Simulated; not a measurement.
# WO+ (octet): the correlation ladder, def2-SVP

How much of the correlation energy of WO+ (octet) does each wave-function method recover here?

The runs use an electronic-structure code, Gaussian basis; def2-SVP, core rule «outside noble gas», up to 5 orbitals frozen.

To be run: UHF; CCSD(T) on ROHF; CCSD(T) on UHF; CISD as a restricted active space (open shells left free, so some higher excitations enter); CCSDT(Q) on ROHF; CCSDT(Q) on UHF; CASSCF and MRCISD+Q, 11 electrons in 10 orbitals; CASSCF and MRCISD+Q(relaxed), 11 electrons in 10 orbitals; CASSCF and NEVPT2, 11 electrons in 10 orbitals.

11 further runs of the same task are left out: 3 that didn't finish, 8 set aside as unsound or not needed. Runs told in other sessions of the task aren't counted.

## Step 1: The system

The geometry is a PBE0/def2-TZVP stationary point (not a proven minimum) of the parent state, kept for this charge and spin. No spin-orbit coupling is included. Elements past krypton take def2 core potentials.

2 atoms, charge 1, spin multiplicity 8.

Atoms are counted from 1 here; the program's logs count them from 0.

Bond lengths: W1–O2 1.881 Å.

In the tables R marks a restricted open-shell determinant and U an unrestricted one; 'valence' is the active space of 11 electrons in 10 orbitals; energies count from the table's Hartree-Fock row.

## Step 2: UHF

Input file in.yaml:

```yaml
crystal:
  periodic: [false, false, false]
  atoms:
    - {symbol: W, position_ang: [0.000000, 0.000000, 0.000000]}
    - {symbol: O, position_ang: [0.000000, 0.000000, 1.880600]}
basis:
  gaussian: {orbitals: def2-SVP}
total_charge: 1
magnetization: {spin_polarized: true, initial_magnetization: 7}
hamiltonian: {xc: hf}
output: {orbitals: {seedname: orbitals}}
```

Run with:

```console
> dft run in.yaml --threads 1 --pin off --events-out ev --progress --plain --max-ram 2393MiB
```

Standard output:

```text
Functional definition: HF
  name "HF"
  cite "Fock, Z. Phys. 61, 126 (1930) doi:10.1007/BF01340294"
  parent pbe
  exchange = exact_x
  correlation = 0
443 factors; integrals over basis functions are off by at most 1.1e-3 eV
mean field evaluation 1: about -3829.0796 eV, gradient 1.4e1 eV
mean field evaluation 2: about -3829.2839 eV, gradient 1.4e1 eV
mean field evaluation 4: about -3830.3762 eV, gradient 1.9e0 eV
mean field evaluation 8: about -3830.4376 eV, gradient 1.2e-1 eV
mean field evaluation 16: about -3829.9551 eV, gradient 5.9e0 eV
mean field evaluation 32: about -3829.5611 eV, gradient 4.1e0 eV
mean field evaluation 64: about -3829.6941 eV, gradient 2.8e-1 eV
mean field -3830.43839687 eV, -140.7660147207 hartree, gradient 2.3e-5 eV, S^2 15.759861; 2 other end points of the search recorded, 0 dependent functions left out
reference -3830.43839687 eV, -140.7660147207 hartree; 14, 7 occupied and 32, 39 virtual orbitals, 443 factors
Total energy: -3830.43839687 eV, -140.7660147207 hartree
```

Run time: 0.66 s. Hardware: 1 thread of Arm Neoverse V1, shared host.

From the report: ⟨S²⟩ of the determinant 15.760 (pure octet: 15.75).

## Step 3: CCSD(T) on ROHF

Input file in.yaml:

```yaml
crystal:
  periodic: [false, false, false]
  atoms:
    - {symbol: W, position_ang: [0.000000, 0.000000, 0.000000]}
    - {symbol: O, position_ang: [0.000000, 0.000000, 1.880600]}
basis:
  gaussian: {orbitals: def2-SVP}
total_charge: 1
magnetization: {spin_polarized: false, initial_magnetization: 7}
correlation: {method: ccsd_t, electrons: outside_noble_gas}
output: {forces: true}
```

The command is unchanged.

Standard output (excerpt; [...] marks lines left out):

```text
Functional definition: HF
  name "HF"
  cite "Fock, Z. Phys. 61, 126 (1930) doi:10.1007/BF01340294"
  parent pbe
[...]
443 factors; integrals over basis functions are off by at most 1.1e-3 eV
[...]
mean field -3830.17385694 eV, -140.7562930573 hartree, gradient 2.2e-6 eV, S^2 15.750000; 17 other end points of the search recorded, 0 dependent functions left out
[...]
determinant -3830.17385694 eV, -140.7562930573 hartree, with singles and doubles -3834.94247627 eV, -140.9315365854 hartree
determinant -3829.43759279 eV, -140.7292358491 hartree, with singles and doubles -3834.15229014 eV, -140.9024977810 hartree
determinant -3827.89351775 eV, -140.6724921380 hartree, with singles and doubles -3832.50294177 eV, -140.8418853461 hartree
determinant -3827.47062756 eV, -140.6569512101 hartree, with singles and doubles -3832.09190205 eV, -140.8267799150 hartree
[...]
determinant -3826.93289531 eV, -140.6371899144 hartree, with singles and doubles -3831.58830833 eV, -140.8082731873 hartree
5 core orbitals not correlated: weight in the atoms' cores, before any rotation towards them, 0.977 or more for the frozen orbitals, at most 0.020 for the correlated occupied ones
reference -3830.17385694 eV, -140.7562930573 hartree; 9, 2 occupied and 32, 39 virtual orbitals, 443 factors
second order -4.05138642 eV of doubles, -0.10291418 eV of singles
cycle   1  -4.76939176 eV  change   -7.7e-4 eV  update   1.5e-3
[...]
cycle  11  -4.77085907 eV  change    6.4e-8 eV  update   2.6e-7
perturbative correction -0.06350266 eV, -0.0023336796 hartree
[...]
Total energy: -3835.00821866 eV, -140.9339525739 hartree
Atom 0 at     0.000000     0.000000     0.000000 Å, force     0.000000     0.000000   -10.402868 eV/Å
Atom 1 at     0.000000     0.000000     1.880600 Å, force    -0.000000     0.000000    10.402868 eV/Å
Dipole moment:     0.000000    -0.000000     0.185659 e Å
```

Run time: 8.5 s. Hardware: 1 thread of Arm Neoverse V1, shared host.

From the report: correlation -4.8344 eV; T1 0.014; largest double amplitude 0.04.

## Step 4: CCSD(T) on UHF

Edit in.yaml of step 3 so:

```diff
@@ -8,3 +8,3 @@
 total_charge: 1
-magnetization: {spin_polarized: false, initial_magnetization: 7}
+magnetization: {spin_polarized: true, initial_magnetization: 7}
 correlation: {method: ccsd_t, electrons: outside_noble_gas}
```

Same command.

Standard output (excerpt; [...] marks lines left out):

```text
Functional definition: HF
  name "HF"
  cite "Fock, Z. Phys. 61, 126 (1930) doi:10.1007/BF01340294"
  parent pbe
[...]
443 factors; integrals over basis functions are off by at most 1.1e-3 eV
[...]
mean field -3830.43839687 eV, -140.7660147207 hartree, gradient 5.5e-6 eV, S^2 15.759861; 15 other end points of the search recorded, 0 dependent functions left out
determinant -3830.43839687 eV, -140.7660147207 hartree, with singles and doubles -3835.05540115 eV, -140.9356864983 hartree
determinant -3829.69852240 eV, -140.7388248354 hartree, with singles and doubles -3834.25934465 eV, -140.9064319614 hartree
determinant -3828.14891934 eV, -140.6818779734 hartree, with singles and doubles -3832.60378954 eV, -140.8455914335 hartree
determinant -3827.71910496 eV, -140.6660825863 hartree, with singles and doubles -3832.19071326 eV, -140.8304111600 hartree
[...]
determinant -3827.17170998 eV, -140.6459661916 hartree, with singles and doubles -3831.67304176 eV, -140.8113870834 hartree
5 core orbitals not correlated: weight in the atoms' cores, before any rotation towards them, 0.977 or more for the frozen orbitals, at most 0.021 for the correlated occupied ones
reference -3830.43839687 eV, -140.7660147207 hartree; 9, 2 occupied and 32, 39 virtual orbitals, 443 factors
second order -3.99996734 eV of doubles, -0.00000000 eV of singles
cycle   1  -4.61772226 eV  change   -7.2e-4 eV  update   1.4e-3
[...]
cycle  11  -4.61900100 eV  change   -1.4e-8 eV  update   2.3e-7
perturbative correction -0.06224265 eV, -0.0022873752 hartree
[...]
Total energy: -3835.11964052 eV, -140.9380472517 hartree
Atom 0 at     0.000000     0.000000     0.000000 Å, force    -0.000000     0.000000   -10.409975 eV/Å
Atom 1 at     0.000000     0.000000     1.880600 Å, force     0.000000     0.000000    10.409975 eV/Å
Dipole moment:    -0.000000    -0.000000     0.185936 e Å
```

It took 7.5 s on 1 thread of Arm Neoverse V1, shared host.

From the report: ⟨S²⟩ of the determinant 15.760 (pure octet: 15.75); correlation -4.6812 eV; T1 0.010; largest double amplitude 0.04.

## Step 5: CISD as a restricted active space (open shells left free, so some higher excitations enter)

Input file in.yaml:

```yaml
crystal:
  periodic: [false, false, false]
  atoms:
    - {symbol: W, position_ang: [0.000000, 0.000000, 0.000000]}
    - {symbol: O, position_ang: [0.000000, 0.000000, 1.880600]}
basis:
  gaussian: {orbitals: def2-SVP}
total_charge: 1
magnetization: {spin_polarized: false, initial_magnetization: 7}
correlation: {active_space: {ras: {orbitals: [2, 7, 32], electrons: 11, max_holes: 2, max_particles: 2}, fixed_orbitals: true}}
```

Launched as before.

Standard output:

```text
Functional definition: HF
  name "HF"
  cite "Fock, Z. Phys. 61, 126 (1930) doi:10.1007/BF01340294"
  parent pbe
  exchange = exact_x
  correlation = 0
443 factors; integrals over basis functions are off by at most 1.1e-3 eV
mean field evaluation 1: about -3829.4246 eV, gradient 1.4e1 eV
mean field evaluation 2: about -3829.5794 eV, gradient 1.4e1 eV
mean field evaluation 4: about -3830.1626 eV, gradient 1.5e0 eV
mean field evaluation 8: about -3830.1739 eV, gradient 4.9e-3 eV
mean field evaluation 16: about -3829.4360 eV, gradient 5.3e-1 eV
mean field evaluation 32: about -3830.1738 eV, gradient 1.4e-1 eV
mean field evaluation 64: about -3829.4236 eV, gradient 7.0e-1 eV
mean field -3830.17385694 eV, -140.7562930573 hartree, gradient 2.2e-6 eV, S^2 15.750000; 9 other end points of the search recorded, 0 dependent functions left out
reference -3830.17385694 eV, -140.7562930573 hartree; 14, 7 occupied and 32, 39 virtual orbitals, 443 factors
state -3834.75152968 eV, -140.9245194280 hartree
Total energy: -3834.75152968 eV, -140.9245194280 hartree
```

Run time: 25 s. Hardware: 1 thread of Arm Neoverse V1, shared host.

From the report: 140,285 determinants.

## Step 6: CCSDT(Q) on ROHF

Edit in.yaml of step 5 so:

```diff
@@ -9,2 +9,2 @@
 magnetization: {spin_polarized: false, initial_magnetization: 7}
-correlation: {active_space: {ras: {orbitals: [2, 7, 32], electrons: 11, max_holes: 2, max_particles: 2}, fixed_orbitals: true}}
+correlation: {method: ccsdt_q, electrons: outside_noble_gas}
```

The command is unchanged.

Standard output (excerpt; [...] marks lines left out):

```text
Functional definition: HF
  name "HF"
  cite "Fock, Z. Phys. 61, 126 (1930) doi:10.1007/BF01340294"
  parent pbe
[...]
809 factors; integrals over basis functions are off by at most 1.3e-7 eV
[...]
mean field -3830.17398927 eV, -140.7562979205 hartree, gradient 2.3e-6 eV, S^2 15.750000; 17 other end points of the search recorded, 0 dependent functions left out
[...]
determinant -3830.17398927 eV, -140.7562979205 hartree, with singles and doubles -3834.94259831 eV, -140.9315410705 hartree
determinant -3829.43772006 eV, -140.7292405262 hartree, with singles and doubles -3834.15240899 eV, -140.9025021486 hartree
determinant -3827.89366494 eV, -140.6724975472 hartree, with singles and doubles -3832.50308170 eV, -140.8418904885 hartree
determinant -3827.47076010 eV, -140.6569560808 hartree, with singles and doubles -3832.09203190 eV, -140.8267846871 hartree
[...]
determinant -3826.97872926 eV, -140.6388742809 hartree, with singles and doubles -3831.55050906 eV, -140.8068840897 hartree
determinant -3826.97259244 eV, -140.6386487569 hartree, with singles and doubles -3831.54346025 eV, -140.8066250508 hartree
determinant -3826.93305594 eV, -140.6371958174 hartree, with singles and doubles -3831.58845886 eV, -140.8082787193 hartree
5 core orbitals not correlated: weight in the atoms' cores, before any rotation towards them, 0.977 or more for the frozen orbitals, at most 0.020 for the correlated occupied ones
reference -3830.17398927 eV, -140.7562979205 hartree; 9, 2 occupied and 32, 39 virtual orbitals, 809 factors
second order -4.05138757 eV of doubles, -0.10291307 eV of singles
cycle   1  -4.62060454 eV  change   -4.6e-1 eV  update   4.7e-2
[...]
cycle  23  -4.84878611 eV  change   -6.7e-7 eV  update   7.1e-7
perturbative correction -0.00216372 eV, -0.0000795151 hartree
Total energy: -3835.02493910 eV, -140.9345670386 hartree
```

Wall time 35 s (1 thread of Arm Neoverse V1, shared host); peak memory 0.44 GiB.

From the report: correlation -4.8509 eV; T1 0.014; largest double amplitude 0.04.

(Part 1 of 2 ends here.)
